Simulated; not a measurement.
# Sr: substituted relatives, part 2 of 3

Aim: put other elements on the sites of Sr (Sr → Pb; Sr → Y), relax each crystal within the symmetry of the start, and see how size, gap and stability follow.

DFT PBE, scalar-relativistic, plane waves, PAW. Earlier steps stand in the parts before.

## (8) A loose first relaxation (Y)

Contents of input.yaml:

```yaml
crystal:
  lattice:
    - [4.1899830315, 0.0, 0.0]
    - [-2.0949915158, 3.6286317467, 0.0]
    - [0.0, 0.0, 6.885508673]
  atoms:
    - { symbol: "Y", position: [0.3333333333, 0.6666666667, 0.25] }
    - { symbol: "Y", position: [0.6666666667, 0.3333333333, 0.75] }
basis:
  ecutwfc: 420
kpoints:
  mp_grid: { grid: [6, 6, 4] }
hamiltonian:
  xc: pbe
scf:
  occupations: { method: gaussian, width: 0.1 }
output:
  forces: true
  stress: true
  eigenvalues: true
relax:
  adjacent_minimum: "off"
  f_tol: 0.05
  max_steps: 60
  cell: { stress_tol: 0.5 }
```

Run with:

```sh
$ dft run input.yaml --threads 1 --pin off --max-ram 1331MiB --backend cpu --events-out ev --progress --plain --runs-dir out
```

What it wrote:

```text
Warning: RAYON_NUM_THREADS=1 ignored (pool sized by the plan → 1); use --threads N
Engine: dft, aarch64-unknown-linux-gnu
Pseudopotentials: kind: paw
Pseudopotential: Y, paw, valence charge 11, recommended cutoff 420 eV (normal), Y.paw
Functional definition: PBE
  parameter kappa = 0.804
  parameter beta = 0.06672455060314922
  exchange = pbe_x(kappa = kappa, mu = beta*pi^2/3)
  correlation = pbe_c(beta = beta)
Crystal: 2 atoms, lattice volume = 104.687 Å³
Basis set: ecut = 420 eV, 1997 PW (Γ), exchange–correlation on 60×60×96 points (8 copies of the dense FFT grid, shifted against one another)
Bands: 15, of which v1, the nominal top of the filled ones, is band 11 counted from 1 (10 counted from 0)
Symmetry: 24 space group operations
Space group: P63/mmc (ITA 194), of the structure as read, at distance tolerance 4.7e-5 Å
k-points: 21 of 144
Non-local potential: Y, projectors of the file, l = 0: 3, l = 1: 2, l = 2: 2, l = 3: 1
PAW form: soft (Blöchl's): semilocal exchange-correlation on the pseudo side does not see the compensation charge
PAW one-centre angular grid: Y, 590 points (default); XC on 64 Gauss nodes
Initial density: superposition of atomic densities (neutral atoms: chi_scale 0, normalization atom), corrected by the library's trained network
Initial wavefunctions: pseudopotential atomic-orbital guess
Functional: x = pbe(κ = 0.804, μ = 0.2195149727645171), c = pbe(β = 0.06672455060314922)
SCF iter   1: F=—  HF=-7695.860066 eV  |F-HF|=—  |Δ(HF+E_count)|=         —  Δρ=2.36e-3  dr2=8.81e-3  ethr=1.77e-3  ⟨swp⟩=3.8  Hψ=1289  notcnv=0
preconditioner: auto → Kerker (q_TF=auto, 2.104 Å⁻¹)  [metal: Δε(μ)=0.069 eV  Ē_g=1.893 eV  σ=0.100 eV  W_gap=0.34  n_scr=22 (ndim 8)  ℏωp=8.9 eV  f_vac=0.000  D(μ)=6.62/eV (n_scr^D=66)]
SCF iter   2: F=—  HF=-7695.860495 eV  |F-HF|=—  |Δ(HF+E_count)|=   4.29e-4  Δρ=1.49e-3  dr2=3.64e-3  ethr=4.00e-5  ⟨swp⟩=2.0  Hψ=577  notcnv=0
SCF iter   3: F=—  HF=-7695.860787 eV  |F-HF|=—  |Δ(HF+E_count)|=   2.92e-4  Δρ=2.63e-4  dr2=1.19e-4  ethr=1.66e-5  ⟨swp⟩=2.3  Hψ=451  notcnv=0
SCF iter   4: F=—  HF=-7695.860803 eV  |F-HF|=—  |Δ(HF+E_count)|=   1.63e-5  Δρ=8.36e-5  dr2=6.00e-6  ethr=5.39e-7  ⟨swp⟩=1.9  Hψ=385  notcnv=0
SCF iter   5: F=—  HF=-7695.860803 eV  |F-HF|=—  |Δ(HF+E_count)|=   4.53e-8  Δρ=1.02e-5  dr2=7.68e-8  ethr=2.73e-8  ⟨swp⟩=2.0  Hψ=379  notcnv=0
SCF iter   6: F=-7695.860803 eV  HF=-7695.860803 eV  |F-HF|=5.00e-10  |Δ(HF+E_count)|=   4.85e-8  Δρ=1.66e-6  dr2=4.96e-9  ethr=3.49e-10  ⟨swp⟩=2.6  Hψ=1103  notcnv=0
SCF 1 converged in 6 iterations: F = -7695.860803 eV  dr2 = 4.96e-9
relax step   1: F+E_penalty+E_count = -7695.86080329 eV  Δ(F+E_penalty+E_count) = +0.000e0 eV  max|allowed force component| = 6.939e-18 eV/Å  Δτ_max = 0.0000 Å  P = -8.568 GPa  Ω = 104.687 Å³  (6 SCF iters, dr2 threshold 1.00e-7 eV, accepted)
Crystal: 2 atoms, lattice volume = 91.260 Å³
Basis set: ecut = 420 eV, 1785 PW (Γ), exchange–correlation on 60×60×96 points (8 copies of the dense FFT grid, shifted against one another)
Initial density: handed on by an earlier stage of this run
Initial wavefunctions: those handed on with the density
iter 1 solved again at ethr=4.85e-6 eV; its pass at ethr=3.10e-3 eV (dr2=1.07e-3 eV) is discarded
SCF iter   1: F=—  HF=-7696.555803 eV  |F-HF|=—  |Δ(HF+E_count)|=         —  Δρ=1.16e-3  dr2=1.11e-3  ethr=4.85e-6  ⟨swp⟩=2.0  Hψ=2334  notcnv=0
preconditioner: auto → Kerker (q_TF=auto, 2.152 Å⁻¹)  [metal: Δε(μ)=0.040 eV  Ē_g=2.069 eV  σ=0.100 eV  W_gap=0.22  n_scr=22 (ndim 8)  ℏωp=9.5 eV  f_vac=0.000  D(μ)=5.12/eV (n_scr^D=42)]
SCF iter   2: F=—  HF=-7696.555935 eV  |F-HF|=—  |Δ(HF+E_count)|=   1.32e-4  Δρ=7.32e-4  dr2=4.68e-4  ethr=4.85e-6  ⟨swp⟩=1.0  Hψ=315  notcnv=0
SCF iter   3: F=—  HF=-7696.556081 eV  |F-HF|=—  |Δ(HF+E_count)|=   1.46e-4  Δρ=9.36e-5  dr2=9.15e-6  ethr=2.13e-6  ⟨swp⟩=2.0  Hψ=384  notcnv=0
SCF iter   4: F=—  HF=-7696.556089 eV  |F-HF|=—  |Δ(HF+E_count)|=   7.79e-6  Δρ=2.03e-5  dr2=4.72e-7  ethr=4.16e-8  ⟨swp⟩=2.1  Hψ=545  notcnv=0
SCF iter   5: F=-7696.556089 eV  HF=-7696.556089 eV  |F-HF|=6.94e-9  |Δ(HF+E_count)|=   4.51e-8  Δρ=3.45e-6  dr2=1.16e-8  ethr=9.09e-10  ⟨swp⟩=4.7  Hψ=1103  notcnv=0
SCF 2 converged in 5 iterations: F = -7696.556089 eV  dr2 = 1.16e-8
relax step   2: F+E_penalty+E_count = -7696.55608869 eV  Δ(F+E_penalty+E_count) = -6.953e-1 eV  max|allowed force component| = 1.503e-17 eV/Å  Δτ_max = 0.0000 Å  P = -7.761 GPa  Ω = 91.260 Å³  energy of the carried Pulay correction = +1.966e-4 eV  (5 SCF iters, dr2 threshold 2.00e-7 eV, accepted)
Crystal: 2 atoms, lattice volume = 79.754 Å³
Basis set: ecut = 420 eV, 1557 PW (Γ), exchange–correlation on 60×60×96 points (8 copies of the dense FFT grid, shifted against one another)
iter 1 solved again at ethr=4.89e-6 eV; its pass at ethr=3.10e-3 eV (dr2=1.08e-3 eV) is discarded
SCF iter   1: F=—  HF=-7697.057786 eV  |F-HF|=—  |Δ(HF+E_count)|=         —  Δρ=1.34e-3  dr2=1.17e-3  ethr=4.89e-6  ⟨swp⟩=2.2  Hψ=2317  notcnv=0
preconditioner: auto → Kerker (q_TF=auto, 2.201 Å⁻¹)  [metal: Δε(μ)=0.044 eV  Ē_g=2.262 eV  σ=0.100 eV  W_gap=0.24  n_scr=22 (ndim 8)  ℏωp=10.2 eV  f_vac=0.000  D(μ)=4.30/eV (n_scr^D=36)]
SCF iter   2: F=—  HF=-7697.057909 eV  |F-HF|=—  |Δ(HF+E_count)|=   1.23e-4  Δρ=8.38e-4  dr2=4.92e-4  ethr=4.89e-6  ⟨swp⟩=1.0  Hψ=315  notcnv=0
SCF iter   3: F=—  HF=-7697.058023 eV  |F-HF|=—  |Δ(HF+E_count)|=   1.14e-4  Δρ=8.82e-5  dr2=6.14e-6  ethr=2.24e-6  ⟨swp⟩=2.0  Hψ=378  notcnv=0
SCF iter   4: F=—  HF=-7697.058022 eV  |F-HF|=—  |Δ(HF+E_count)|=   1.29e-6  Δρ=1.91e-5  dr2=2.82e-7  ethr=2.79e-8  ⟨swp⟩=2.0  Hψ=543  notcnv=0
SCF iter   5: F=-7697.058022 eV  HF=-7697.058022 eV  |F-HF|=1.30e-9  |Δ(HF+E_count)|=   6.75e-8  Δρ=3.96e-6  dr2=1.78e-8  ethr=9.09e-10  ⟨swp⟩=4.8  Hψ=1164  notcnv=0
SCF 3 converged in 5 iterations: F = -7697.058022 eV  dr2 = 1.78e-8
relax step   3: F+E_penalty+E_count = -7697.05802226 eV  Δ(F+E_penalty+E_count) = -5.019e-1 eV  max|allowed force component| = 5.089e-17 eV/Å  Δτ_max = 0.0000 Å  P = -5.780 GPa  Ω = 79.754 Å³  energy of the carried Pulay correction = +4.078e-4 eV  (5 SCF iters, dr2 threshold 2.00e-7 eV, accepted)
Crystal: 2 atoms, lattice volume = 70.310 Å³
Basis set: ecut = 420 eV, 1387 PW (Γ), exchange–correlation on 60×60×96 points (8 copies of the dense FFT grid, shifted against one another)
iter 1 solved again at ethr=3.39e-6 eV; its pass at ethr=3.10e-3 eV (dr2=7.46e-4 eV) is discarded
SCF iter   1: F=—  HF=-7697.321292 eV  |F-HF|=—  |Δ(HF+E_count)|=         —  Δρ=1.44e-3  dr2=8.98e-4  ethr=3.39e-6  ⟨swp⟩=2.1  Hψ=2308  notcnv=0
preconditioner: auto → Kerker (q_TF=auto, 2.248 Å⁻¹)  [metal: Δε(μ)=0.067 eV  Ē_g=2.445 eV  σ=0.100 eV  W_gap=0.35  n_scr=22 (ndim 8)  ℏωp=10.8 eV  f_vac=0.000  D(μ)=3.74/eV (n_scr^D=34)]
SCF iter   2: F=—  HF=-7697.321457 eV  |F-HF|=—  |Δ(HF+E_count)|=   1.65e-4  Δρ=8.77e-4  dr2=3.69e-4  ethr=3.39e-6  ⟨swp⟩=1.0  Hψ=315  notcnv=0
SCF iter   3: F=—  HF=-7697.321586 eV  |F-HF|=—  |Δ(HF+E_count)|=   1.29e-4  Δρ=8.34e-5  dr2=4.72e-6  ethr=1.68e-6  ⟨swp⟩=2.2  Hψ=414  notcnv=0
SCF iter   4: F=—  HF=-7697.321588 eV  |F-HF|=—  |Δ(HF+E_count)|=   1.54e-6  Δρ=2.00e-5  dr2=2.26e-7  ethr=2.14e-8  ⟨swp⟩=2.0  Hψ=543  notcnv=0
SCF iter   5: F=-7697.321588 eV  HF=-7697.321588 eV  |F-HF|=1.15e-9  |Δ(HF+E_count)|=   6.78e-8  Δρ=3.94e-6  dr2=1.37e-8  ethr=9.09e-10  ⟨swp⟩=4.1  Hψ=985  notcnv=0
SCF 4 converged in 5 iterations: F = -7697.321588 eV  dr2 = 1.37e-8
relax step   4: F+E_penalty+E_count = -7697.32158799 eV  Δ(F+E_penalty+E_count) = -2.636e-1 eV  max|allowed force component| = 8.095e-18 eV/Å  Δτ_max = 0.0000 Å  P = -2.438 GPa  Ω = 70.310 Å³  energy of the carried Pulay correction = +6.234e-4 eV  (5 SCF iters, dr2 threshold 2.00e-7 eV, accepted)
Crystal: 2 atoms, lattice volume = 64.432 Å³
Basis set: ecut = 420 eV, 1255 PW (Γ), exchange–correlation on 60×60×96 points (8 copies of the dense FFT grid, shifted against one another)
iter 1 solved again at ethr=3.21e-6 eV; its pass at ethr=3.10e-3 eV (dr2=7.07e-4 eV) is discarded
SCF iter   1: F=—  HF=-7697.355301 eV  |F-HF|=—  |Δ(HF+E_count)|=         —  Δρ=1.44e-3  dr2=8.52e-4  ethr=3.21e-6  ⟨swp⟩=2.2  Hψ=2386  notcnv=0
preconditioner: auto → Kerker (q_TF=auto, 2.281 Å⁻¹)  [metal: Δε(μ)=0.024 eV  Ē_g=2.577 eV  σ=0.100 eV  W_gap=0.14  n_scr=10 (ndim 8)  ℏωp=11.3 eV  f_vac=0.000  D(μ)=3.13/eV (n_scr^D=22)]
SCF iter   2: F=—  HF=-7697.355351 eV  |F-HF|=—  |Δ(HF+E_count)|=   5.05e-5  Δρ=8.49e-4  dr2=3.35e-4  ethr=3.21e-6  ⟨swp⟩=1.0  Hψ=315  notcnv=0
SCF iter   3: F=—  HF=-7697.355397 eV  |F-HF|=—  |Δ(HF+E_count)|=   4.59e-5  Δρ=9.68e-5  dr2=7.77e-6  ethr=1.52e-6  ⟨swp⟩=2.3  Hψ=485  notcnv=0
SCF iter   4: F=—  HF=-7697.355396 eV  |F-HF|=—  |Δ(HF+E_count)|=   9.82e-7  Δρ=2.11e-5  dr2=3.58e-7  ethr=3.53e-8  ⟨swp⟩=2.2  Hψ=481  notcnv=0
SCF iter   5: F=-7697.355396 eV  HF=-7697.355396 eV  |F-HF|=3.64e-10  |Δ(HF+E_count)|=   2.97e-8  Δρ=3.79e-6  dr2=9.91e-9  ethr=9.09e-10  ⟨swp⟩=4.1  Hψ=979  notcnv=0
SCF 5 converged in 5 iterations: F = -7697.355396 eV  dr2 = 9.91e-9
relax step   5: F+E_penalty+E_count = -7697.35539618 eV  Δ(F+E_penalty+E_count) = -3.381e-2 eV  max|allowed force component| = 4.163e-17 eV/Å  Δτ_max = 0.0000 Å  P = +0.988 GPa  Ω = 64.432 Å³  energy of the carried Pulay correction = +7.837e-4 eV  (5 SCF iters, dr2 threshold 2.00e-7 eV, accepted)
Crystal: 2 atoms, lattice volume = 65.823 Å³
Basis set: ecut = 420 eV, 1267 PW (Γ), exchange–correlation on 60×60×96 points (8 copies of the dense FFT grid, shifted against one another)
iter 1 solved again at ethr=3.59e-7 eV; its pass at ethr=3.10e-3 eV (dr2=7.89e-5 eV) is discarded
SCF iter   1: F=—  HF=-7697.361695 eV  |F-HF|=—  |Δ(HF+E_count)|=         —  Δρ=4.29e-4  dr2=7.84e-5  ethr=3.59e-7  ⟨swp⟩=2.9  Hψ=2248  notcnv=0
preconditioner: auto → Kerker (q_TF=auto, 2.273 Å⁻¹)  [metal: Δε(μ)=0.073 eV  Ē_g=2.547 eV  σ=0.100 eV  W_gap=0.38  n_scr=22 (ndim 8)  ℏωp=11.2 eV  f_vac=0.000  D(μ)=3.37/eV (n_scr^D=34)]
SCF iter   2: F=—  HF=-7697.361700 eV  |F-HF|=—  |Δ(HF+E_count)|=   5.28e-6  Δρ=2.53e-4  dr2=3.07e-5  ethr=3.57e-7  ⟨swp⟩=1.0  Hψ=315  notcnv=0
SCF iter   3: F=—  HF=-7697.361704 eV  |F-HF|=—  |Δ(HF+E_count)|=   4.54e-6  Δρ=2.98e-5  dr2=8.14e-7  ethr=1.39e-7  ⟨swp⟩=2.5  Hψ=482  notcnv=0
SCF iter   4: F=-7697.361704 eV  HF=-7697.361704 eV  |F-HF|=7.14e-9  |Δ(HF+E_count)|=   1.23e-7  Δρ=6.54e-6  dr2=3.47e-8  ethr=9.09e-10  ⟨swp⟩=4.9  Hψ=1362  notcnv=0
SCF 6 converged in 4 iterations: F = -7697.361704 eV  dr2 = 3.47e-8
relax step   6: F+E_penalty+E_count = -7697.36170431 eV  Δ(F+E_penalty+E_count) = -6.308e-3 eV  max|allowed force component| = 7.633e-17 eV/Å  Δτ_max = 0.0000 Å  P = +0.060 GPa  Ω = 65.823 Å³  energy of the carried Pulay correction = +7.436e-4 eV  (4 SCF iters, dr2 threshold 2.00e-7 eV, accepted)
Basis set: ecut = 420 eV, 1267 PW (Γ), exchange–correlation on 50×50×80 points (8 copies of the dense FFT grid, shifted against one another)
Initial wavefunctions: pseudopotential atomic-orbital guess (no wavefunctions were taken with the density)
iter 1 solved again at ethr=1.55e-7 eV; its pass at ethr=3.10e-3 eV (dr2=3.41e-5 eV) is discarded
SCF iter   1: F=—  HF=-7697.361281 eV  |F-HF|=—  |Δ(HF+E_count)|=         —  Δρ=8.86e-5  dr2=4.77e-7  ethr=1.55e-7  ⟨swp⟩=3.0  Hψ=2380  notcnv=0
preconditioner: auto → Kerker (q_TF=auto, 2.273 Å⁻¹)  [metal: Δε(μ)=0.074 eV  Ē_g=2.547 eV  σ=0.100 eV  W_gap=0.39  n_scr=22 (ndim 8)  ℏωp=11.2 eV  f_vac=0.000  D(μ)=3.36/eV (n_scr^D=34)]
SCF iter   2: F=—  HF=-7697.361279 eV  |F-HF|=—  |Δ(HF+E_count)|=   1.68e-6  Δρ=4.61e-5  dr2=1.35e-7  ethr=2.17e-9  ⟨swp⟩=1.1  Hψ=318  notcnv=0
SCF iter   3: F=-7697.361280 eV  HF=-7697.361280 eV  |F-HF|=3.66e-10  |Δ(HF+E_count)|=   2.42e-7  Δρ=1.40e-6  dr2=1.38e-9  ethr=9.09e-12  ⟨swp⟩=3.5  Hψ=1497  notcnv=0
SCF 7 converged in 3 iterations: F = -7697.361280 eV  dr2 = 1.38e-9
relax step   7: F+E_penalty+E_count = -7697.36127955 eV  Δ(F+E_penalty+E_count) = +4.248e-4 eV  max|allowed force component| = 8.558e-17 eV/Å  Δτ_max = 0.0000 Å  P = +0.056 GPa  Ω = 65.823 Å³  stress off target by 1.45e-1 GPa  SCF on the basis re-selected at this cell (its energy is not comparable with the rows above)  (3 SCF iters)
basis re-selected at this cell: Δ(F+E_penalty+E_count) = +4.248e-4 eV, ΔP = -0.004 GPa vs the last step (what re-selecting the basis moved, of the pressure what is left beyond the Pulay correction that the steps carried, after the strain that the cell walked since its last selection, with what the two solves' SCF thresholds leave and, on support functions, any second-order correction that the steps lacked; it is no measure of the basis error at this ecutwfc). The dense FFT grid was sized anew with the basis: this SCF ran on 25×25×40 points, the steps before it on 30×30×48, so part of this shift can come from that change (see relax.cell in the input reference). This SCF's stress stands 1.45e-1 GPa from its target on what of the cell is left free (relax.cell.stress_tol is 5.00e-1 GPa) and its largest allowed force component is 8.56e-17 eV/Å (relax.f_tol is 5.00e-2 eV/Å): within both
SCF converged after 3 iterations
Free energy (F): -7697.361280 eV
Harris-Foulkes:  -7697.361280 eV  (|F-HF|=3.66e-10)
Internal energy: -7697.344465 eV  (E = F + TS)
E sigma→0 (E₀):  -7697.352873 eV
Entropy (-TS):   -0.016814 eV (-8.407 meV/atom)
Fermi energy:    9.348202 eV
--- Per-component energies (eV) ---
  E_band       = -244.530838
  E_kinetic    = 608.706390
  E_local      = -1230.509869  (includes V_loc(G=0)·N_el)
  E_nonlocal   = 100.204293
  E_hartree    = 390.236426
  E_xc         = -345.714610
  E_vxc        = -396.854660  (∫ρ·V_xc dr)
  E_paw        = -5650.710735  (= ΣΔE_a)
  E_vpaw       = -106.549663  (= ΣTr[D̂ρ^β])
  E_aug_tail   = 0.000006  (compensation charges beyond the density's cutoff)
  E_ewald      = -1569.556368
  E_smearing   = -0.016814  (= −TS)
  E_closure    = 0.000000  (closes the sum)
  Σ components = -7697.361280   (vs F -7697.361280, Δ=0.00e0)
--- Forces (eV/Å), atoms counted from 1 ---
  atom   1  Y      0.00000000     0.00000000     0.00000000
  atom   2  Y     -0.00000000    -0.00000000    -0.00000000
  max |Σ_I F_I| component: 1.85e-17 eV/Å
--- Stress (GPa, compression-positive) ---
        0.011421       0.000000       0.000000
        0.000000       0.011421      -0.000000
        0.000000      -0.000000       0.145005
  P = ⅓ Tr σ = 0.0559 GPa (0.559 kbar)
--- Band table (eV; the first three rows and the last of 21) ---
  k-point 0: bands = ["-33.3588", "-33.2806", "-13.6503", "-13.1855", "-13.1855", "-13.0883", "-13.0883", "-13.0361", "4.6667", "7.4904", "10.3021", "11.0245", "11.0245", "11.4792", "11.6609"]
  k-point 1: bands = ["-33.3474", "-33.2921", "-13.5648", "-13.1713", "-13.1713", "-13.1309", "-13.1027", "-13.1027", "5.0748", "7.1742", "10.0456", "10.8556", "10.8556", "11.0897", "11.3377"]
  k-point 2: bands = ["-33.3199", "-33.3199", "-13.3525", "-13.3525", "-13.1371", "-13.1371", "-13.1371", "-13.1371", "6.1234", "6.1234", "10.3274", "10.3274", "10.9199", "10.9199", "10.9199"]
  k-point 20: bands = ["-33.2833", "-33.2833", "-13.5289", "-13.5289", "-13.3776", "-13.3776", "-13.1396", "-13.1396", "8.9195", "8.9195", "8.9407", "8.9407", "9.7072", "9.7072", "12.0831"]
--- Relaxed structure (6 steps of the walk, 6 accepted, 1 SCFs on fresh bases) ---
  F+E_penalty+E_count = -7697.36127955 eV   max|allowed force component| = 8.558e-17 eV/Å   (the final SCF, on the basis selected at the relaxed cell)
  cell:  # Å, volume = 65.8228 Å³
    - [3.666976650900391, 2.5264060704684424e-11, 0.0]
    - [-1.8334883254720749, 3.1756949347514873, 0.0]
    - [0.0, 0.0, 5.652352098580807]
  atoms:
    - { symbol: Y, position: [0.33333333333333337, 0.6666666666666667, 0.25000000000000006] }
    - { symbol: Y, position: [0.6666666666666666, 0.33333333333333337, 0.7500000000000001] }
```

Run time: 22 s. Hardware: 1 thread of Arm Neoverse N1, shared host; peak memory 0.34 GiB.

The steps of the relaxation:

| step | energy from step 1 (eV/cell) | largest force component (eV/Å) | pressure (GPa) | volume (Å³) |
| --- | --- | --- | --- | --- |
| 1 | 0.0000 | 0.0000 | -8.57 | 104.69 |
| 2 | -0.6953 | 0.0000 | -7.76 | 91.26 |
| 3 | -1.1972 | 0.0000 | -5.78 | 79.75 |
| 4 | -1.4608 | 0.0000 | -2.44 | 70.31 |
| 5 | -1.4946 | 0.0000 | 0.99 | 64.43 |
| 6 | -1.5009 | 0.0000 | 0.06 | 65.82 |
| 7 | -1.5005 | 0.0000 | 0.06 | 65.82 |

Step 1 is the start. Step 7 repeats the geometry before it on a plane-wave basis chosen anew for that cell, so its energy need not be comparable with the rows above.

|  | before | after | change |
| --- | --- | --- | --- |
| a (Å) | 4.190 | 3.667 | -12.5 % |
| b (Å) | 4.190 | 3.667 | -12.5 % |
| c (Å) | 6.886 | 5.652 | -17.9 % |
| volume (Å³/atom) | 52.34 | 32.91 | -37.1 % |
| shortest distance (Å) | 4.190 | 3.531 | -15.7 % |
| space group (0.01 Å) | P6_3/mmc | P6_3/mmc | same |

Forces and stress were held to the start's 24 operations: a distortion of lower symmetry was not tested.

## (9) Relaxing cell and atoms (Y)

Contents of input.yaml:

```yaml
crystal:
  lattice:
    - [3.6669766509, 0.0, 0.0]
    - [-1.8334883255, 3.1756949348, 0.0]
    - [0.0, 0.0, 5.6523520986]
  atoms:
    - { symbol: "Y", position: [0.3333333333, 0.6666666667, 0.25] }
    - { symbol: "Y", position: [0.6666666667, 0.3333333333, 0.75] }
basis:
  ecutwfc: 420
kpoints:
  mp_grid: { grid: [15, 15, 8] }
hamiltonian:
  xc: pbe
scf:
  occupations: { method: gaussian, width: 0.1 }
output:
  forces: true
  stress: true
  eigenvalues: true
relax:
  adjacent_minimum: "off"
  f_tol: 0.01
  max_steps: 60
  cell: { stress_tol: 0.1 }
```

Run with:

```sh
$ dft run input.yaml --threads 1 --pin off --max-ram 1331MiB --backend cpu --events-out ev --progress --plain --runs-dir out
```

What it wrote (excerpt; [...] marks lines left out):

```text
Warning: RAYON_NUM_THREADS=1 ignored (pool sized by the plan → 1); use --threads N
[...]
[... 3 set-up lines as earlier in the session ...]
[...]
Crystal: 2 atoms, lattice volume = 65.823 Å³
Basis set: ecut = 420 eV, 1267 PW (Γ), exchange–correlation on 50×50×80 points (8 copies of the dense FFT grid, shifted against one another)
[...]
  F+E_penalty+E_count = -7697.34672445 eV   max|allowed force component| = 4.395e-17 eV/Å   (the final SCF, on the basis selected at the relaxed cell)
  cell:  # Å, volume = 65.6951 Å³
    - [3.6583861937964905, 2.8799825547505812e-11, 2.784542851290541e-20]
    - [-1.8291930969231869, 3.1682553806676212, -1.392271425664315e-20]
    - [4.292150762721918e-20, -1.0784606614276462e-33, 5.6679132186737675]
  atoms:
    - { symbol: Y, position: [0.33333333333333337, 0.6666666666666669, 0.25] }
    - { symbol: Y, position: [0.6666666666666667, 0.3333333333333334, 0.75] }
```

It took 35 s on 1 thread of Arm Neoverse N1, shared host; peak memory 0.4 GiB.

Relaxation path:

| step | E - E(step 1) (eV/cell) | largest force component (eV/Å) | pressure (GPa) | volume (Å³) |
| --- | --- | --- | --- | --- |
| 1 | 0.0000 | 0.0000 | -0.08 | 65.82 |
| 2 | -0.0004 | 0.0000 | 0.00 | 65.70 |
| 3 | -0.0004 | 0.0000 | 0.00 | 65.70 |

Step 1 is the start. Step 3 repeats the geometry before it on a plane-wave basis chosen anew for that cell, so its energy need not be comparable with the rows above.

|  | before | after | change |
| --- | --- | --- | --- |
| a (Å) | 3.667 | 3.658 | -0.2 % |
| b (Å) | 3.667 | 3.658 | -0.2 % |
| c (Å) | 5.652 | 5.668 | +0.3 % |
| volume (Å³/atom) | 32.91 | 32.85 | -0.2 % |
| shortest distance (Å) | 3.531 | 3.534 | +0.1 % |
| space group (0.01 Å) | P6_3/mmc | P6_3/mmc | same |

Forces and stress were held to the start's 24 operations: a distortion of lower symmetry was not tested.

(Part 2 of 3 ends here.)
